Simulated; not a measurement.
# InSbTe3: what a guessed cell relaxes into, part 2 of 3

Where does this trial cell of InSbTe3 go when cell and atoms are let free?

DFT PBE, scalar-relativistic, plane waves, PAW.

### Step 3. Coarse relaxation

Input file input.yaml:

```yaml
crystal:
  lattice:
    - [5.24336331, 0.0, 0.0]
    - [-2.62168165, 4.54088583, 0.0]
    - [0.0, 0.0, 8.27404487]
  atoms:
    - { symbol: In, position: [0.66666667, 0.33333333, 0.22507] }
    - { symbol: Sb, position: [0.33333333, 0.66666667, 0.77964503] }
    - { symbol: Te, position: [0.0, 0.0, 0.004493] }
    - { symbol: Te, position: [0.33333333, 0.66666667, 0.36493599] }
    - { symbol: Te, position: [0.66666667, 0.33333333, 0.62585598] }
basis:
  ecutwfc: 420
kpoints:
  mp_grid: { grid: [6, 6, 2] }
hamiltonian:
  xc: pbe
scf:
  occupations: { method: gaussian, width: 0.1 }
  lower_state_search: "off"
output:
  forces: true
  stress: true
  eigenvalues: true
relax:
  adjacent_minimum: "off"
  f_tol: 0.04
  max_steps: 70
  cell: { stress_tol: 0.4 }
```

Command:

```bash
$ dft run input.yaml --threads 1 --pin off --max-ram 2560MiB --backend cpu --events-out ev --progress --plain --runs-dir out
```

The log of the run:

```text
Warning: RAYON_NUM_THREADS=1 ignored (pool sized by the plan → 1); use --threads N
Engine: dft, x86_64-unknown-linux-gnu
Pseudopotentials: kind: paw
Pseudopotential: In, paw, valence charge 13, recommended cutoff 420 eV (normal), In.paw
Pseudopotential: Sb, paw, valence charge 15, recommended cutoff 420 eV (normal), Sb.paw
Pseudopotential: Te, paw, valence charge 16, recommended cutoff 420 eV (normal), Te.paw
Functional definition: PBE
  parameter kappa = 0.804
  parameter beta = 0.06672455060314922
  exchange = pbe_x(kappa = kappa, mu = beta*pi^2/3)
  correlation = pbe_c(beta = beta)
Crystal: 5 atoms, lattice volume = 197.001 Å³
Basis set: ecut = 420 eV, 3861 PW (Γ), exchange–correlation on 72×72×120 points (8 copies of the dense FFT grid, shifted against one another)
Bands: 46, of which v1, the nominal top of the filled ones, is band 38 counted from 1 (37 counted from 0)
Symmetry: 6 space group operations
Space group: P3m1 (ITA 156), of the structure as read, at distance tolerance 5.8e-5 Å
k-points: 14 of 72 (time reversal used)
Non-local potential: In, projectors of the file, l = 0: 2, l = 1: 2, l = 2: 2, l = 3: 2
Non-local potential: Sb, projectors of the file, l = 0: 2, l = 1: 2, l = 2: 2, l = 3: 2
Non-local potential: Te, projectors of the file, l = 0: 2, l = 1: 2, l = 2: 2, l = 3: 2
PAW form: soft (Blöchl's): semilocal exchange-correlation on the pseudo side does not see the compensation charge
PAW one-centre angular grid: In, 590 points (default); XC on 64 Gauss nodes
PAW one-centre angular grid: Sb, 590 points (default); XC on 64 Gauss nodes
PAW one-centre angular grid: Te, 590 points (default); XC on 64 Gauss nodes
Initial density: superposition of atomic densities (neutral atoms: chi_scale 0, normalization atom), corrected by the library's trained network
Initial wavefunctions: pseudopotential atomic-orbital guess
Functional: x = pbe(κ = 0.804, μ = 0.2195149727645171), c = pbe(β = 0.06672455060314922)
SCF iter   1: F=—  HF=-33021.318938 eV  |F-HF|=—  |Δ(HF+E_count)|=         —  Δρ=2.96e-3  dr2=6.05e-2  ethr=1.77e-3  ⟨swp⟩=8.6  Hψ=2624  notcnv=0
preconditioner: auto → LDOS  [metal: Δε(μ)=0.063 eV  Ē_g=9.981 eV  σ=0.100 eV  W_gap=0.32  n_scr=36 (ndim 8)  ℏωp=15.9 eV  f_vac=0.064  D(μ)=4.07/eV (n_scr^D=22)  β→1.0]
SCF iter   2: F=—  HF=-33021.307351 eV  |F-HF|=—  |Δ(HF+E_count)|=   1.16e-2  Δρ=1.04e-3  dr2=3.87e-3  ethr=7.96e-5  ⟨swp⟩=2.1  Hψ=956  notcnv=0  defer=1
SCF iter   3: F=—  HF=-33021.306928 eV  |F-HF|=—  |Δ(HF+E_count)|=   4.23e-4  Δρ=5.63e-4  dr2=1.14e-3  ethr=5.10e-6  ⟨swp⟩=2.0  Hψ=1157  notcnv=0  defer=1
SCF iter   4: F=—  HF=-33021.306646 eV  |F-HF|=—  |Δ(HF+E_count)|=   2.81e-4  Δρ=1.52e-4  dr2=1.06e-4  ethr=1.50e-6  ⟨swp⟩=2.0  Hψ=1064  notcnv=0  defer=1
SCF iter   5: F=—  HF=-33021.306626 eV  |F-HF|=—  |Δ(HF+E_count)|=   2.00e-5  Δρ=5.20e-5  dr2=7.87e-6  ethr=1.39e-7  ⟨swp⟩=2.0  Hψ=873  notcnv=0  defer=1
SCF iter   6: F=—  HF=-33021.306653 eV  |F-HF|=—  |Δ(HF+E_count)|=   2.69e-5  Δρ=1.32e-5  dr2=6.62e-7  ethr=1.04e-8  ⟨swp⟩=2.0  Hψ=873  notcnv=0  defer=1
SCF iter   7: F=—  HF=-33021.306653 eV  |F-HF|=—  |Δ(HF+E_count)|=   1.91e-7  Δρ=5.40e-6  dr2=1.06e-7  ethr=1.32e-10  ⟨swp⟩=11.3  Hψ=3000  notcnv=0
SCF iter   8: F=-33021.306653 eV  HF=-33021.306653 eV  |F-HF|=4.55e-9  |Δ(HF+E_count)|=   1.36e-9  Δρ=1.55e-6  dr2=8.23e-9  ethr=1.32e-10  ⟨swp⟩=4.0  Hψ=2007  notcnv=0
SCF 1 converged in 8 iterations: F = -33021.306653 eV  dr2 = 8.23e-9
relax step   1: F+E_penalty+E_count = -33021.30665344 eV  Δ(F+E_penalty+E_count) = +0.000e0 eV  max|allowed force component| = 6.054e-1 eV/Å  Δτ_max = 0.0000 Å  P = -4.650 GPa  Ω = 197.001 Å³  (8 SCF iters, dr2 threshold 1.00e-7 eV, accepted)
Crystal: 5 atoms, lattice volume = 176.511 Å³
Basis set: ecut = 420 eV, 3429 PW (Γ), exchange–correlation on 72×72×120 points (8 copies of the dense FFT grid, shifted against one another)
Initial density: handed on by an earlier stage of this run
Initial wavefunctions: those handed on with the density
iter 1 solved again at ethr=5.97e-5 eV; its pass at ethr=3.10e-3 eV (dr2=4.54e-2 eV) is discarded
SCF iter   1: F=—  HF=-33021.972296 eV  |F-HF|=—  |Δ(HF+E_count)|=         —  Δρ=3.04e-3  dr2=4.54e-2  ethr=5.97e-5  ⟨swp⟩=1.1  Hψ=3620  notcnv=0
preconditioner: auto → LDOS  [metal: Δε(μ)=0.058 eV  Ē_g=10.445 eV  σ=0.100 eV  W_gap=0.32  n_scr=36 (ndim 8)  ℏωp=16.8 eV  f_vac=0.048  D(μ)=2.88/eV (n_scr^D=22)  β→1.0]
SCF iter   2: F=—  HF=-33021.968635 eV  |F-HF|=—  |Δ(HF+E_count)|=   3.66e-3  Δρ=2.05e-3  dr2=1.40e-2  ethr=5.97e-5  ⟨swp⟩=2.1  Hψ=1283  notcnv=0
SCF iter   3: F=—  HF=-33021.965801 eV  |F-HF|=—  |Δ(HF+E_count)|=   2.83e-3  Δρ=7.23e-4  dr2=1.47e-3  ethr=1.84e-5  ⟨swp⟩=2.0  Hψ=1178  notcnv=0
SCF iter   4: F=—  HF=-33021.965463 eV  |F-HF|=—  |Δ(HF+E_count)|=   3.39e-4  Δρ=1.15e-4  dr2=4.84e-5  ethr=1.94e-6  ⟨swp⟩=2.0  Hψ=1176  notcnv=0
SCF iter   5: F=—  HF=-33021.965493 eV  |F-HF|=—  |Δ(HF+E_count)|=   3.03e-5  Δρ=3.33e-5  dr2=2.59e-6  ethr=6.37e-8  ⟨swp⟩=3.0  Hψ=1224  notcnv=0
SCF iter   6: F=-33021.965493 eV  HF=-33021.965493 eV  |F-HF|=2.60e-8  |Δ(HF+E_count)|=   2.32e-7  Δρ=1.07e-5  dr2=2.42e-7  ethr=6.58e-10  ⟨swp⟩=7.9  Hψ=2914  notcnv=0
SCF 2 converged in 6 iterations: F = -33021.965493 eV  dr2 = 2.42e-7
relax step   2: F+E_penalty+E_count = -33021.96549306 eV  Δ(F+E_penalty+E_count) = -6.588e-1 eV  max|allowed force component| = 3.361e-1 eV/Å  Δτ_max = 0.1023 Å  P = -2.040 GPa  Ω = 176.511 Å³  energy of the carried Pulay correction = +3.002e-3 eV  (6 SCF iters, dr2 threshold 5.00e-7 eV, accepted)
Crystal: 5 atoms, lattice volume = 161.903 Å³
Basis set: ecut = 420 eV, 3141 PW (Γ), exchange–correlation on 72×72×120 points (8 copies of the dense FFT grid, shifted against one another)
iter 1 solved again at ethr=9.88e-5 eV; its pass at ethr=3.10e-3 eV (dr2=7.51e-2 eV) is discarded
SCF iter   1: F=—  HF=-33022.372881 eV  |F-HF|=—  |Δ(HF+E_count)|=         —  Δρ=5.04e-3  dr2=7.46e-2  ethr=9.88e-5  ⟨swp⟩=1.1  Hψ=3555  notcnv=0
preconditioner: auto → LDOS  [insulator: Δε(μ)=0.143 eV  Ē_g=10.840 eV  σ=0.100 eV  W_gap=0.65  n_scr=36 (ndim 8)  ℏωp=17.5 eV  f_vac=0.040  D(μ)=2.29/eV (n_scr^D=10)  ε∞_Penn≈3.6  β→1.0]
SCF iter   2: F=—  HF=-33022.367071 eV  |F-HF|=—  |Δ(HF+E_count)|=   5.81e-3  Δρ=2.71e-3  dr2=1.80e-2  ethr=9.81e-5  ⟨swp⟩=2.1  Hψ=1120  notcnv=0
SCF iter   3: F=—  HF=-33022.362307 eV  |F-HF|=—  |Δ(HF+E_count)|=   4.76e-3  Δρ=1.14e-3  dr2=2.92e-3  ethr=2.37e-5  ⟨swp⟩=2.0  Hψ=1246  notcnv=0
SCF iter   4: F=—  HF=-33022.361433 eV  |F-HF|=—  |Δ(HF+E_count)|=   8.74e-4  Δρ=2.50e-4  dr2=1.47e-4  ethr=3.84e-6  ⟨swp⟩=2.0  Hψ=1030  notcnv=0
SCF iter   5: F=—  HF=-33022.361438 eV  |F-HF|=—  |Δ(HF+E_count)|=   4.67e-6  Δρ=4.72e-5  dr2=5.53e-6  ethr=1.94e-7  ⟨swp⟩=2.0  Hψ=893  notcnv=0
SCF iter   6: F=-33022.361438 eV  HF=-33022.361438 eV  |F-HF|=1.27e-7  |Δ(HF+E_count)|=   2.85e-7  Δρ=1.03e-5  dr2=1.38e-7  ethr=6.58e-10  ⟨swp⟩=6.4  Hψ=3177  notcnv=0
SCF 3 converged in 6 iterations: F = -33022.361438 eV  dr2 = 1.38e-7
relax step   3: F+E_penalty+E_count = -33022.36143817 eV  Δ(F+E_penalty+E_count) = -3.959e-1 eV  max|allowed force component| = 5.328e-1 eV/Å  Δτ_max = 0.1108 Å  P = +0.890 GPa  Ω = 161.903 Å³  energy of the carried Pulay correction = +5.431e-3 eV  (6 SCF iters, dr2 threshold 5.00e-7 eV, accepted)
[... from here on, the SCF cycles and remarks between the steps are left out ...]
relax step   4: F+E_penalty+E_count = -33022.71607839 eV  Δ(F+E_penalty+E_count) = -3.546e-1 eV  max|allowed force component| = 3.563e-1 eV/Å  Δτ_max = 0.1823 Å  P = +2.781 GPa  Ω = 154.485 Å³  energy of the carried Pulay correction = +6.774e-3 eV  (6 SCF iters, dr2 threshold 5.00e-7 eV, accepted)
relax step   5: F+E_penalty+E_count = -33022.93173148 eV  Δ(F+E_penalty+E_count) = -2.157e-1 eV  max|allowed force component| = 1.251e-1 eV/Å  Δτ_max = 0.0694 Å  P = +1.542 GPa  Ω = 158.045 Å³  energy of the carried Pulay correction = +6.119e-3 eV  (6 SCF iters, dr2 threshold 5.00e-7 eV, accepted)
relax step   6: F+E_penalty+E_count = -33023.03405071 eV  Δ(F+E_penalty+E_count) = -1.023e-1 eV  max|allowed force component| = 3.288e-1 eV/Å  Δτ_max = 0.0378 Å  P = +0.763 GPa  Ω = 159.997 Å³  energy of the carried Pulay correction = +5.769e-3 eV  (6 SCF iters, dr2 threshold 5.00e-7 eV, accepted)
relax step   7: F+E_penalty+E_count = -33023.06962838 eV  Δ(F+E_penalty+E_count) = -3.558e-2 eV  max|allowed force component| = 3.825e-1 eV/Å  Δτ_max = 0.0635 Å  P = +0.437 GPa  Ω = 162.583 Å³  energy of the carried Pulay correction = +5.312e-3 eV  (7 SCF iters, dr2 threshold 5.00e-7 eV, accepted)
relax step   8: F+E_penalty+E_count = -33023.08822318 eV  Δ(F+E_penalty+E_count) = -1.859e-2 eV  max|allowed force component| = 9.655e-2 eV/Å  Δτ_max = 0.0718 Å  P = -0.030 GPa  Ω = 165.588 Å³  energy of the carried Pulay correction = +4.793e-3 eV  (7 SCF iters, dr2 threshold 5.00e-7 eV, accepted)
relax step   9: F+E_penalty+E_count = -33023.09140177 eV  Δ(F+E_penalty+E_count) = -3.179e-3 eV  max|allowed force component| = 5.917e-2 eV/Å  Δτ_max = 0.0397 Å  P = -0.060 GPa  Ω = 164.542 Å³  energy of the carried Pulay correction = +4.972e-3 eV  (6 SCF iters, dr2 threshold 5.00e-7 eV, accepted)
relax step  10: F+E_penalty+E_count = -33023.09183754 eV  Δ(F+E_penalty+E_count) = -4.358e-4 eV  max|allowed force component| = 1.614e-2 eV/Å  Δτ_max = 0.0131 Å  P = +0.035 GPa  Ω = 164.780 Å³  energy of the carried Pulay correction = +4.931e-3 eV  (6 SCF iters, dr2 threshold 2.19e-7 eV, accepted)
relax step  11: F+E_penalty+E_count = -33023.11648278 eV  Δ(F+E_penalty+E_count) = -2.465e-2 eV  max|allowed force component| = 1.538e-2 eV/Å  Δτ_max = 0.0000 Å  P = +0.333 GPa  Ω = 164.780 Å³  stress off target by 9.48e-1 GPa  SCF on the basis re-selected at this cell (its energy is not comparable with the rows above)  (6 SCF iters)
relax step  12: F+E_penalty+E_count = -33023.12944251 eV  Δ(F+E_penalty+E_count) = -1.296e-2 eV  max|allowed force component| = 4.139e-2 eV/Å  Δτ_max = 0.0273 Å  P = +0.012 GPa  Ω = 167.114 Å³  energy of the carried Pulay correction = -4.139e-4 eV  (6 SCF iters, dr2 threshold 5.00e-7 eV, accepted)
relax step  13: F+E_penalty+E_count = -33023.13085128 eV  Δ(F+E_penalty+E_count) = -1.409e-3 eV  max|allowed force component| = 1.285e-1 eV/Å  Δτ_max = 0.0256 Å  P = +0.038 GPa  Ω = 167.950 Å³  energy of the carried Pulay correction = -5.559e-4 eV  (7 SCF iters, dr2 threshold 1.07e-7 eV, accepted)
relax step  14: F+E_penalty+E_count = -33023.13357239 eV  Δ(F+E_penalty+E_count) = -2.721e-3 eV  max|allowed force component| = 2.887e-2 eV/Å  Δτ_max = 0.0231 Å  P = +0.025 GPa  Ω = 169.198 Å³  energy of the carried Pulay correction = -7.758e-4 eV  (6 SCF iters, dr2 threshold 5.00e-7 eV, accepted)
iter 1 solved again at ethr=5.60e-7 eV; its pass at ethr=3.10e-3 eV (dr2=4.26e-4 eV) is discarded
SCF iter   1: F=—  HF=-33023.132901 eV  |F-HF|=—  |Δ(HF+E_count)|=         —  Δρ=2.03e-4  dr2=2.04e-6  ethr=5.60e-7  ⟨swp⟩=3.1  Hψ=4278  notcnv=0
preconditioner: auto → LDOS  [metal: Δε(μ)=0.095 eV  Ē_g=10.914 eV  σ=0.100 eV  W_gap=0.46  n_scr=36 (ndim 8)  ℏωp=17.1 eV  f_vac=0.042  D(μ)=0.67/eV (n_scr^D=2)  β→1.0]
SCF iter   2: F=—  HF=-33023.134325 eV  |F-HF|=—  |Δ(HF+E_count)|=   1.42e-3  Δρ=1.42e-5  dr2=7.63e-7  ethr=2.68e-9  ⟨swp⟩=2.3  Hψ=1173  notcnv=0
SCF iter   3: F=—  HF=-33023.134324 eV  |F-HF|=—  |Δ(HF+E_count)|=   3.98e-7  Δρ=9.93e-6  dr2=9.80e-7  ethr=1.00e-9  ⟨swp⟩=2.3  Hψ=1008  notcnv=0
SCF iter   4: F=—  HF=-33023.134325 eV  |F-HF|=—  |Δ(HF+E_count)|=   2.80e-7  Δρ=4.13e-6  dr2=5.13e-8  ethr=1.00e-9  ⟨swp⟩=1.5  Hψ=670  notcnv=0
SCF iter   5: F=—  HF=-33023.134325 eV  |F-HF|=—  |Δ(HF+E_count)|=   1.31e-8  Δρ=8.77e-7  dr2=5.23e-9  ethr=6.75e-11  ⟨swp⟩=2.0  Hψ=888  notcnv=0
SCF iter   6: F=-33023.134325 eV  HF=-33023.134325 eV  |F-HF|=4.58e-10  |Δ(HF+E_count)|=    0.00e0  Δρ=3.35e-7  dr2=7.81e-10  ethr=4.21e-12  ⟨swp⟩=7.1  Hψ=2617  notcnv=0
SCF 15 converged in 6 iterations: F = -33023.134325 eV  dr2 = 7.81e-10
relax step  15: F+E_penalty+E_count = -33023.13432453 eV  Δ(F+E_penalty+E_count) = -7.521e-4 eV  max|allowed force component| = 2.884e-2 eV/Å  Δτ_max = 0.0000 Å  P = +0.023 GPa  Ω = 169.198 Å³  stress off target by 2.32e-2 GPa  SCF on the basis re-selected at this cell (its energy is not comparable with the rows above)  (6 SCF iters)
basis re-selected at this cell: Δ(F+E_penalty+E_count) = -7.521e-4 eV, ΔP = -0.003 GPa vs the last step (what re-selecting the basis moved, of the pressure what is left beyond the Pulay correction that the steps carried, after the strain that the cell walked since its last selection, with what the two solves' SCF thresholds leave and, on support functions, any second-order correction that the steps lacked; it is no measure of the basis error at this ecutwfc). This SCF's stress stands 2.32e-2 GPa from its target on what of the cell is left free (relax.cell.stress_tol is 4.00e-1 GPa) and its largest allowed force component is 2.88e-2 eV/Å (relax.f_tol is 4.00e-2 eV/Å): within both
SCF converged after 6 iterations
Free energy (F): -33023.134325 eV
Harris-Foulkes:  -33023.134325 eV  (|F-HF|=4.58e-10)
Internal energy: -33023.130968 eV  (E = F + TS)
E sigma→0 (E₀):  -33023.132646 eV
Entropy (-TS):   -0.003356 eV (-0.671 meV/atom)
Fermi energy:    7.915868 eV
--- Per-component energies (eV) ---
  E_band       = -1055.204206
  E_kinetic    = 988.106586
  E_local      = -7221.258406  (includes V_loc(G=0)·N_el)
  E_nonlocal   = -201.843802
  E_hartree    = 3910.897041
  E_xc         = -724.804061
  E_vxc        = -505.442109  (∫ρ·V_xc dr)
  E_paw        = -22716.753452  (= ΣΔE_a)
  E_vpaw       = -1936.559819  (= ΣTr[D̂ρ^β])
  E_aug_tail   = -0.000504  (compensation charges beyond the density's cutoff)
  E_ewald      = -7057.474372
  E_smearing   = -0.003356  (= −TS)
  E_closure    = -0.000000  (closes the sum)
  Σ components = -33023.134325   (vs F -33023.134325, Δ=0.00e0)
--- Forces (eV/Å), atoms counted from 1 ---
  atom   1  In    -0.00000000     0.00000000    -0.02884379
  atom   2  Sb     0.00000000     0.00000000     0.00532172
  atom   3  Te     0.00000000     0.00000000     0.00034699
  atom   4  Te    -0.00000000     0.00000000     0.01772230
  atom   5  Te    -0.00000000     0.00000000     0.00544962
  max |Σ_I F_I| component: 3.16e-6 eV/Å
--- Stress (GPa, compression-positive) ---
        0.023171       0.000000      -0.000000
        0.000000       0.023171       0.000000
       -0.000000       0.000000       0.021510
  P = ⅓ Tr σ = 0.0226 GPa (0.226 kbar)
--- Band table (eV; the first three rows and the last of 14) ---
  k-point 0: bands = ["-28.7275", "-28.7275", "-28.7097", "-28.7097", "-28.7034", "-28.4691", "-28.4687", "-28.4687", "-28.4619", "-28.4619", "-28.3171", "-28.3171", "-28.2898", "-28.2898", "-28.2800", "-21.4328", "-21.4328", "-21.4315", "-21.4289", "-21.4289", "-6.5570", "-6.5570", "-6.5249", "-6.4959", "-6.4959", "-4.5298", "-3.4172", "-2.9607", "0.3596", "3.4129", "6.2762", "6.2762", "6.7417", "6.8494", "7.0212", "7.0212", "7.4229", "7.4229", "8.9415", "9.2885", "9.2885", "9.5450", "11.1823", "11.8875", "11.8875", "13.6698"]
  k-point 1: bands = ["-28.7275", "-28.7275", "-28.7097", "-28.7097", "-28.7034", "-28.4691", "-28.4686", "-28.4686", "-28.4619", "-28.4619", "-28.3171", "-28.3171", "-28.2898", "-28.2898", "-28.2800", "-21.4328", "-21.4328", "-21.4315", "-21.4289", "-21.4289", "-6.5570", "-6.5570", "-6.5249", "-6.4958", "-6.4958", "-4.4980", "-3.6103", "-2.7398", "0.1963", "3.7497", "5.8631", "6.2719", "6.2719", "7.0708", "7.0708", "7.3662", "7.3662", "7.7877", "8.4219", "9.2932", "9.2932", "9.7699", "11.3359", "11.9496", "11.9496", "13.2742"]
  k-point 2: bands = ["-28.7275", "-28.7272", "-28.7098", "-28.7097", "-28.7032", "-28.4690", "-28.4688", "-28.4687", "-28.4618", "-28.4615", "-28.3171", "-28.3167", "-28.2899", "-28.2898", "-28.2798", "-21.4330", "-21.4318", "-21.4309", "-21.4296", "-21.4290", "-6.5844", "-6.5532", "-6.5172", "-6.4984", "-6.4917", "-4.2981", "-3.2401", "-2.8005", "0.1796", "3.3181", "4.9552", "5.5465", "5.7462", "6.1373", "6.8280", "7.3149", "7.3267", "7.6044", "8.6946", "9.6723", "9.7938", "10.2870", "11.5714", "12.3991", "12.6170", "13.0505"]
  k-point 13: bands = ["-28.7268", "-28.7267", "-28.7099", "-28.7099", "-28.7026", "-28.4690", "-28.4689", "-28.4684", "-28.4611", "-28.4611", "-28.3163", "-28.3162", "-28.2900", "-28.2900", "-28.2792", "-21.4316", "-21.4308", "-21.4307", "-21.4303", "-21.4293", "-6.6323", "-6.5849", "-6.4957", "-6.4915", "-6.4880", "-2.7084", "-2.5213", "-2.1949", "-1.3897", "2.2361", "3.5378", "4.0700", "4.3988", "5.0169", "5.4602", "5.5177", "6.3681", "7.9945", "9.1246", "10.4175", "10.4745", "10.7775", "12.4508", "13.6060", "13.9244", "14.2126"]
--- Relaxed structure (13 steps of the walk, 13 accepted, 2 SCFs on fresh bases) ---
  F+E_penalty+E_count = -33023.13432453 eV   max|allowed force component| = 2.884e-2 eV/Å   (the final SCF, on the basis selected at the relaxed cell)
  cell:  # Å, volume = 169.1978 Å³
    - [4.341504161172573, -2.3902296246338e-9, 2.7976144000767035e-17]
    - [-2.170752078516286, 3.759852895406412, -1.1288397430764806e-17]
    - [4.4146448953258306e-17, 4.9191345598392084e-18, 10.36534390575349]
  atoms:
    - { symbol: In, position: [0.6666666666666665, 0.3333333333333333, 0.19295482394494273] }
    - { symbol: Sb, position: [0.33333333333333337, 0.6666666666666666, 0.8135243477767395] }
    - { symbol: Te, position: [2.1794958066529316e-20, -2.179495802496342e-20, 0.0048662150439584715] }
    - { symbol: Te, position: [0.33333333333333337, 0.6666666666666666, 0.3368836253066212] }
    - { symbol: Te, position: [0.6666666666666665, 0.3333333333333333, 0.6517709879277376] }
```

Run time: 4.8 min. Hardware: 1 thread of Intel Xeon at 2.50GHz (Skylake/Cascade Lake), shared host; peak memory 0.5 GiB.

Relaxation path:

```
step  energy from step 1 (eV/cell)  largest force component (eV/Å)  pressure (GPa)  volume (Å³)
   1                        0.0000                          0.6054           -4.65       197.00
   2                       -0.6588                          0.3361           -2.04       176.51
   3                       -1.0548                          0.5328            0.89       161.90
   4                       -1.4094                          0.3563            2.78       154.48
   5                       -1.6251                          0.1251            1.54       158.05
   6                       -1.7274                          0.3288            0.76       160.00
   7                       -1.7630                          0.3825            0.44       162.58
   8                       -1.7816                          0.0966           -0.03       165.59
   9                       -1.7847                          0.0592           -0.06       164.54
  10                       -1.7852                          0.0161            0.04       164.78
  11                       -1.8098                          0.0154            0.33       164.78
  12                       -1.8228                          0.0414            0.01       167.11
  13                       -1.8242                          0.1285            0.04       167.95
  14                       -1.8269                          0.0289            0.03       169.20
  15                       -1.8277                          0.0288            0.02       169.20
```

Step 1 is the start. Steps 11, 15 each repeat the geometry before them on a plane-wave basis chosen anew, so the energy can jump there without any move.

|  | before | after | change |
| --- | --- | --- | --- |
| a (Å) | 5.243 | 4.342 | -17.2 % |
| b (Å) | 5.243 | 4.342 | -17.2 % |
| c (Å) | 8.274 | 10.365 | +25.3 % |
| volume (Å³/atom) | 39.40 | 33.84 | -14.1 % |
| shortest distance (Å) | 3.241 | 2.917 | -10.0 % |
| space group (0.01 Å) | P3m1 | P3m1 | same |

Forces and stress were held to the start's 6 operations: a distortion of lower symmetry was not tested.

[end of part 2 of 3]
